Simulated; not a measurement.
Sr2CuSO2:

```
Sr Cu S O
1.0
     3.90234    0.00000    0.00000
     0.00000    3.90234    0.00000
     0.00000    0.00000    6.88128
Sr Cu S O
2 1 1 2
Direct
  0.00000 0.00000 0.75084
  0.00000 0.00000 0.24916
  0.50000 0.50000 0.00000
  0.50000 0.50000 0.50000
  0.50000 0.00000 0.00000
  0.00000 0.50000 0.00000
```

The cell comes from a database or a generator and needn't be the stable form of this composition.

| Item | Value |
| --- | --- |
| Program | unnamed code |
| Task | single point |
| Functional | PBE |
| Potentials or basis | built-in PAW |
| Cutoff | 420 eV (not typed: the program's choice for these potentials) |
| k mesh | 7 × 7 × 4 |
| Occupations | fermi-dirac, width 0.05 eV |
| Spin | no spin polarisation |

On this cell: pressure -0.1 GPa; largest force 0.111 eV/Å; band gap on the k mesh none (metal or under the smearing width).

The same run follows on a disturbed copy (atoms moved at random, drawn with an rms of 0.05 Å):

```xyz
6
Lattice="3.9023 0.0000 0.0000 0.0000 3.9023 0.0000 0.0000 0.0000 6.8813" Properties=species:S:1:pos:R:3 pbc="T T T"
Sr    0.0021    0.0027    5.1170
Sr   -0.0022   -0.0192    1.6712
Cu    1.9076    1.9758   -0.0249
S     1.9870    1.9104    3.4636
O     1.9401   -0.0028    0.0396
O    -0.0126    1.9447   -0.0304
```

Q: What changes?

A: The energy (extrapolated to zero smearing) moves by +4.8 meV/atom; pressure 0.0 GPa; largest force 0.660 eV/Å; band gap on the k mesh none (metal or under the smearing width).

Forces in eV/Å, atoms in the order of the input:
```
Sr  -0.042 -0.005  0.276
Sr  -0.058  0.059 -0.001
Cu   0.500 -0.430  0.006
S   -0.061  0.055 -0.048
O   -0.023  0.280 -0.197
O   -0.317  0.040 -0.035
```

Stress tensor (GPa, compression positive):
```
 0.13 -0.01  0.02
-0.01 -0.09  0.14
 0.02  0.14 -0.06
```

Caveats: an odd number of electrons without spin polarisation forces a metal; a magnetic or distorted state may lie lower; the run has no spin polarisation; semilocal functionals often make such compounds metallic where correlation or magnetic order opens a gap, which also shifts bond lengths.

Timing: of two timed runs behind this (PBE single point; inputs of 6 atoms), the shorter took 6 s of wall time and the longer 32 s, on 2 threads of Arm Neoverse V1. Launch command: `dft run input.yaml --threads 2 --pin off --max-ram 5120MiB --backend cpu --events-out ev --progress --plain --runs-dir out`. The hosts were shared with other jobs. The program was a development build.
